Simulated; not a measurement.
# CdTe: a line through a two-coordinate scan

How does the energy of CdTe (F-43m, No. 216; 2 atoms in the cell) vary with equal normal strain along x, y and z, at amplitude of mode 6 (141 cm⁻¹) = −0.070 Å?

The COD entry's cell or inner coordinates are ideal or old and differ from later refinements, so a difference from it is no clean test against experiment.

Method: DFT PBEsol, scalar-relativistic, plane waves, PAW.

10 further runs of the same task are left out: 10 set aside as unsound or not needed.

### Step 1. The structure to begin with

It takes space group F-43m (No. 216, cubic). Conventional cell: a = 6.490 Å, b = 6.490 Å, c = 6.490 Å, α = 90.00°, β = 90.00°, γ = 90.00°. Around Cd (site symmetry -43m) lie 4 Te at 2.81 Å. Te (site symmetry -43m) is surrounded by 4 Cd at 2.81 Å.

Structure file:

```cif
data_structure
_symmetry_space_group_name_H-M 'F-43m'
_symmetry_Int_Tables_number 216
_cell_length_a 6.4896
_cell_length_b 6.4896
_cell_length_c 6.4896
_cell_angle_alpha 90.000
_cell_angle_beta 90.000
_cell_angle_gamma 90.000
_cell_volume 273.31
loop_
_atom_site_label
_atom_site_type_symbol
_atom_site_symmetry_multiplicity
_atom_site_Wyckoff_symbol
_atom_site_fract_x
_atom_site_fract_y
_atom_site_fract_z
_atom_site_occupancy
Cd1 Cd 4 a 0.00000 0.00000 0.00000 1
Te1 Te 4 c 0.25000 0.25000 0.25000 1
```

It is the result of an earlier relaxation at this level (volume 34.16 Å³/atom; gap on the mesh: 0.65 eV).

### Step 2. Plan of the line

The energy is mapped over a normal mode and a strain (zone-centre modes of the cell shown).

- amplitude of mode 6 (141 cm⁻¹), largest displacement in the unstrained cell: 11 values from −0.088 to 0.088 Å
- equal normal strain along x, y and z: 7 values from −2.50 to 2.50 %

Nothing else is relaxed (the pattern is fixed in fractional coordinates). Energies count from the relaxed high-symmetry cell. Points are written as (first, second).

The modes come from a phonon run on the reference cell, made beforehand.

Displacement patterns for an amplitude of 1 (Å):

```
atom     x1      y1     z1
 Cd1  0.000   1.000  0.000
 Te2  0.000  -0.881  0.000
```

### Step 3. Point (−0.070 Å, −2.50 %)

File input.yaml:

```yaml
crystal:
  lattice:
    - [0.0, 3.1636874711, 3.1636874711]
    - [3.1636874711, 0.0, 3.1636874711]
    - [3.1636874711, 3.1636874711, 0.0]
  atoms:
    - { symbol: Cd, position: [-0.0108481006, 0.0108481006, -0.0108481006] }
    - { symbol: Te, position: [0.7595570406, 0.7404429594, 0.7595570406] }
basis:
  ecutwfc: 420
kpoints:
  mp_grid: { grid: [8, 8, 8] }
hamiltonian:
  xc: pbesol
  pseudopotentials: { kind: paw, paw: { folder: soft_1 } }
scf:
  occupations: { method: gaussian, width: 0.05 }
output:
  forces: true
  stress: true
  eigenvalues: true
```

Run with:

```
dft run input.yaml --threads 1 --pin off --max-ram 2048MiB --backend cpu --events-out ev --progress --plain --runs-dir out
```

The program printed (excerpt; [...] marks lines left out):

```text
Warning: <dir> the record states the generating functional pbe (its physics header spells it `PBE`), which answers neither for hamiltonian.xc's functional nor for the pbesol family's — results may be inconsistent (PPs are generated against a specific XC)
[...]
Warning: RAYON_NUM_THREADS=1 ignored (pool sized by the plan → 1); use --threads N
[...]
Pseudopotentials: kind: paw
Pseudopotential: Cd, paw, valence charge 20, recommended cutoff 420 eV (normal), <dir>
Pseudopotential: Te, paw, valence charge 16, recommended cutoff 420 eV (normal), <dir>
Functional definition: PBEsol
[...]
Crystal: 2 atoms, lattice volume = 63.330 Å³
Basis set: ecut = 420 eV, 1243 PW (Γ), exchange–correlation on 60×60×60 points (8 copies of the dense FFT grid, shifted against one another)
Bands: 22, of which v1, the nominal top of the filled ones, is band 18 counted from 1 (17 counted from 0)
Symmetry: 4 space group operations
Space group: Imm2 (ITA 44), of the structure as read, at distance tolerance 4.0e-5 Å
k-points: 95 of 512 (time reversal used)
[...]
SCF iter   1: F=—  HF=-15086.426211 eV  |F-HF|=—  |Δ(HF+E_count)|=         —  Δρ=2.01e-2  dr2=1.78e-1  ethr=3.10e-3  ⟨swp⟩=7.3  Hψ=10664  notcnv=0
[...]
SCF iter   7: F=-15086.396006 eV  HF=-15086.396006 eV  |F-HF|=4.15e-10  |Δ(HF+E_count)|=   7.40e-8  Δρ=4.26e-6  dr2=1.23e-8  ethr=2.78e-10  ⟨swp⟩=7.0  Hψ=10019  notcnv=0
[...]
SCF converged after 7 iterations
Free energy (F): -15086.396006 eV
[...]
E sigma→0 (E₀):  -15086.396006 eV
Fermi energy:    8.852942 eV
[...]
--- Forces (eV/Å), atoms counted from 1 ---
  atom   1  Cd    -0.00000000     0.73042030    -0.00000000
  atom   2  Te     0.00000000    -0.73043246     0.00000000
[...]
--- Stress (GPa, compression-positive) ---
        4.234823      -0.000000       2.812564
       -0.000000       3.809528       0.000000
        2.812564       0.000000       4.234823
  P = ⅓ Tr σ = 4.0931 GPa (40.931 kbar)
--- Band table (eV; the first three rows and the last of 95) ---
  k-point 0: bands = ["-93.8407", "-54.9379", "-54.9286", "-54.9212", "-27.7978", "-27.7947", "-27.7715", "-27.7661", "-27.7593", "-3.3076", "-0.2466", "-0.1720", "-0.1057", "0.1442", "0.1556", "8.2499", "8.3852", "8.4478", "9.2581", "12.8266", "12.8789", "13.0063"]
[...]
```

Wall time 3.8 s (1 thread of AMD EPYC 9R45 (Zen 5), shared host); peak memory 0.47 GiB.

Energy on the map's scale: 102 meV.

### Step 4. The run at (−0.070 Å, −1.67 %)

input.yaml: that of step 3 with these lines changed.

```diff
@@ -2,5 +2,5 @@
   lattice:
-    - [0.0, 3.1636874711, 3.1636874711]
-    - [3.1636874711, 0.0, 3.1636874711]
-    - [3.1636874711, 3.1636874711, 0.0]
+    - [0.0, 3.1906193747, 3.1906193747]
+    - [3.1906193747, 0.0, 3.1906193747]
+    - [3.1906193747, 3.1906193747, 0.0]
   atoms:
```

Run with:

```
dft run input.yaml --threads 1 --pin off --max-ram 2048MiB --backend cpu --events-out ev --progress --plain --runs-dir out
```

The program printed (excerpt; [...] marks lines left out):

```text
Warning: <dir> the record states the generating functional pbe (its physics header spells it `PBE`), which answers neither for hamiltonian.xc's functional nor for the pbesol family's — results may be inconsistent (PPs are generated against a specific XC)
[...]
Warning: RAYON_NUM_THREADS=1 ignored (pool sized by the plan → 1); use --threads N
[...]
Pseudopotentials: kind: paw
Pseudopotential: Cd, paw, valence charge 20, recommended cutoff 420 eV (normal), <dir>
Pseudopotential: Te, paw, valence charge 16, recommended cutoff 420 eV (normal), <dir>
Functional definition: PBEsol
[...]
Crystal: 2 atoms, lattice volume = 64.961 Å³
Basis set: ecut = 420 eV, 1243 PW (Γ), exchange–correlation on 64×64×64 points (8 copies of the dense FFT grid, shifted against one another)
Bands: 22, of which v1, the nominal top of the filled ones, is band 18 counted from 1 (17 counted from 0)
Symmetry: 4 space group operations
Space group: Imm2 (ITA 44), of the structure as read, at distance tolerance 4.0e-5 Å
k-points: 95 of 512 (time reversal used)
[...]
SCF iter   1: F=—  HF=-15086.463228 eV  |F-HF|=—  |Δ(HF+E_count)|=         —  Δρ=2.00e-2  dr2=1.82e-1  ethr=3.10e-3  ⟨swp⟩=7.3  Hψ=10635  notcnv=0
[...]
SCF iter   7: F=-15086.430233 eV  HF=-15086.430233 eV  |F-HF|=8.73e-11  |Δ(HF+E_count)|=   9.80e-8  Δρ=4.09e-6  dr2=1.18e-8  ethr=2.78e-10  ⟨swp⟩=7.0  Hψ=10023  notcnv=0
[...]
SCF converged after 7 iterations
Free energy (F): -15086.430233 eV
[...]
E sigma→0 (E₀):  -15086.430233 eV
Fermi energy:    8.431024 eV
[...]
--- Forces (eV/Å), atoms counted from 1 ---
  atom   1  Cd    -0.00000000     0.67529401     0.00000000
  atom   2  Te     0.00000000    -0.67530733     0.00000000
[...]
--- Stress (GPa, compression-positive) ---
        2.785350       0.000000       2.439473
        0.000000       2.412369       0.000000
        2.439473       0.000000       2.785350
  P = ⅓ Tr σ = 2.6610 GPa (26.610 kbar)
--- Band table (eV; the first three rows and the last of 95) ---
  k-point 0: bands = ["-94.1491", "-55.2441", "-55.2367", "-55.2306", "-28.1178", "-28.1151", "-28.0929", "-28.0868", "-28.0806", "-3.5301", "-0.5222", "-0.4510", "-0.3895", "-0.1564", "-0.1461", "7.8621", "7.9985", "8.0656", "8.7965", "12.4631", "12.5150", "12.6423"]
[...]
```

It took 3.8 s on 1 thread of AMD EPYC 9R45 (Zen 5), shared host; peak memory 0.47 GiB.

On the map this point reads 68 meV.

### Step 5. Grid point (−0.070 Å, 0.00 %)

input.yaml: that of step 4 with these lines changed.

```diff
@@ -2,5 +2,5 @@
   lattice:
-    - [0.0, 3.1906193747, 3.1906193747]
-    - [3.1906193747, 0.0, 3.1906193747]
-    - [3.1906193747, 3.1906193747, 0.0]
+    - [0.0, 3.2448076627, 3.2448076627]
+    - [3.2448076627, 0.0, 3.2448076627]
+    - [3.2448076627, 3.2448076627, 0.0]
   atoms:
```

Run with:

```
dft run input.yaml --threads 1 --pin off --max-ram 2048MiB --backend cpu --events-out ev --progress --plain --runs-dir out
```

The program printed (excerpt; [...] marks lines left out):

```text
[...]
SCF converged after 7 iterations
Free energy (F): -15086.459756 eV
[...]
E sigma→0 (E₀):  -15086.459756 eV
Fermi energy:    7.627600 eV
[...]
--- Forces (eV/Å), atoms counted from 1 ---
  atom   1  Cd    -0.00000000     0.57470787    -0.00000000
  atom   2  Te     0.00000000    -0.57472546     0.00000000
[...]
--- Stress (GPa, compression-positive) ---
        0.356290      -0.000000       1.790716
        0.000000       0.074753       0.000000
        1.790716       0.000000       0.356290
  P = ⅓ Tr σ = 0.2624 GPa (2.624 kbar)
--- Band table (eV; the first three rows and the last of 95) ---
  k-point 0: bands = ["-94.7457", "-55.8370", "-55.8329", "-55.8293", "-28.7314", "-28.7295", "-28.7088", "-28.7014", "-28.6963", "-3.9595", "-1.0580", "-0.9936", "-0.9412", "-0.7389", "-0.7306", "7.1262", "7.2636", "7.3394", "7.9158", "11.7676", "11.8185", "11.9454"]
[...]
```

Wall time 4.5 s (1 thread of AMD EPYC 9R45 (Zen 5), shared host); peak memory 0.48 GiB.

That is 38 meV from the zero.

### Step 6. Point (−0.070 Å, 0.83 %)

input.yaml: that of step 5 with these lines changed.

```diff
@@ -2,5 +2,5 @@
   lattice:
-    - [0.0, 3.2448076627, 3.2448076627]
-    - [3.2448076627, 0.0, 3.2448076627]
-    - [3.2448076627, 3.2448076627, 0.0]
+    - [0.0, 3.2717395663, 3.2717395663]
+    - [3.2717395663, 0.0, 3.2717395663]
+    - [3.2717395663, 3.2717395663, 0.0]
   atoms:
@@ -21 +21,5 @@
   eigenvalues: true
+  write_density: true
+  write_potential: true
+  elf: true
+  volumetric_format: npy
```

Run with:

```
dft run input.yaml --threads 1 --pin off --max-ram 2048MiB --backend cpu --events-out ev --progress --plain --runs-dir out
```

The program printed (excerpt; [...] marks lines left out):

```text
Warning: <dir> the record states the generating functional pbe (its physics header spells it `PBE`), which answers neither for hamiltonian.xc's functional nor for the pbesol family's — results may be inconsistent (PPs are generated against a specific XC)
[...]
Warning: RAYON_NUM_THREADS=1 ignored (pool sized by the plan → 1); use --threads N
[...]
Pseudopotentials: kind: paw
Pseudopotential: Cd, paw, valence charge 20, recommended cutoff 420 eV (normal), <dir>
Pseudopotential: Te, paw, valence charge 16, recommended cutoff 420 eV (normal), <dir>
Functional definition: PBEsol
[...]
Crystal: 2 atoms, lattice volume = 70.043 Å³
Basis set: ecut = 420 eV, 1363 PW (Γ), exchange–correlation on 64×64×64 points (8 copies of the dense FFT grid, shifted against one another)
Bands: 22, of which v1, the nominal top of the filled ones, is band 18 counted from 1 (17 counted from 0)
Symmetry: 4 space group operations
Space group: Imm2 (ITA 44), of the structure as read, at distance tolerance 4.1e-5 Å
k-points: 95 of 512 (time reversal used)
[...]
SCF iter   1: F=—  HF=-15086.498069 eV  |F-HF|=—  |Δ(HF+E_count)|=         —  Δρ=1.98e-2  dr2=1.96e-1  ethr=3.10e-3  ⟨swp⟩=7.2  Hψ=10561  notcnv=0
[...]
SCF iter   7: F=-15086.457165 eV  HF=-15086.457165 eV  |F-HF|=2.21e-9  |Δ(HF+E_count)|=   1.53e-7  Δρ=3.71e-6  dr2=1.11e-8  ethr=2.78e-10  ⟨swp⟩=11.3  Hψ=15516  notcnv=0
[...]
SCF converged after 7 iterations
Free energy (F): -15086.457165 eV
[...]
E sigma→0 (E₀):  -15086.457165 eV
Fermi energy:    7.249917 eV
[...]
--- Forces (eV/Å), atoms counted from 1 ---
  atom   1  Cd    -0.00000000     0.52937211    -0.00000000
  atom   2  Te     0.00000000    -0.52938950    -0.00000000
[...]
--- Stress (GPa, compression-positive) ---
       -0.640916       0.000000       1.512856
        0.000000      -0.883095       0.000000
        1.512856       0.000000      -0.640916
  P = ⅓ Tr σ = -0.7216 GPa (-7.216 kbar)
--- Band table (eV; the first three rows and the last of 95) ---
  k-point 0: bands = ["-95.0310", "-56.1207", "-56.1180", "-56.1155", "-29.0221", "-29.0205", "-29.0005", "-28.9924", "-28.9877", "-4.1644", "-1.3155", "-1.2543", "-1.2061", "-1.0177", "-1.0104", "6.7812", "6.9185", "6.9986", "7.5012", "11.4389", "11.4893", "11.6160"]
[...]
```

It took 5.7 s on 1 thread of AMD EPYC 9R45 (Zen 5), shared host; peak memory 0.47 GiB.

The maps below are laid out on this run's own conventional cell (a, b, c = 4.627, 4.627, 6.543 Å).

Density in a lattice plane of the grid's cell (edges 4.63 and 6.54 Å, at 0.000 of the third edge), which holds Cd and Te.

Ten even steps from '0' (0.01 e/Å³) to '9' (26.11 e/Å³):
```
7510000000000015
2100000000000001
0000000000000000
0000000000000000
0000000000000000
0000000000000000
0000000000000000
0000000000000000
0000000000000000
0000000000000000
0000000000000000
0000000000000000
0000000111000000
0000001353100000
0000001464100000
0000000232000000
0000000000000000
1000000000000000
5310000000000013
9620000000000026
```
Columns run along the first of these edges and rows up along the second, over one cell in 16 and 20 even steps from the bottom left corner. Atoms in the plane (fractional): Cd at (0.00, 0.99), Te at (0.50, 0.26).

ELF in the same plane.

Ten even steps from ' ' (0.01) to '@' (0.97):
```
%%##==--..................--==##
====--::....          ....::--==
::::::::....          ....::::::
..........              ........
......                      ....
                                
                                
                                
          ....::::::....        
        ..--==++++++==--..      
      ::==++**********++==::    
    ..==****++++==++++****==..  
    --++**++==::..::==++**++--  
  ..--****==::      ::==****--..
....--****==..      ..==****--..
....::++##++--..  ..--++##++::..
::....--****++------++****--....
----::..--******++******--..::--
##++--::..--**********--..::--++
@@%%==--..::--======--::..--==%%
```
Columns run along the first of these edges and rows up along the second, over one cell in 16 and 20 even steps from the bottom left corner. Atoms in the plane (fractional): Cd at (0.00, 0.99), Te at (0.50, 0.26).

Both are smooth fields of the valence electrons: close to the nuclei they are not physical.

The highest ELF values outside the cores: 0.70 beside Te, off the lines to its neighbours, 1.3 Å from Te; 0.69 on the Te–Cd line, 1.3 Å from Te.

On the map this point reads 41 meV.

[end of part 1 of 2]
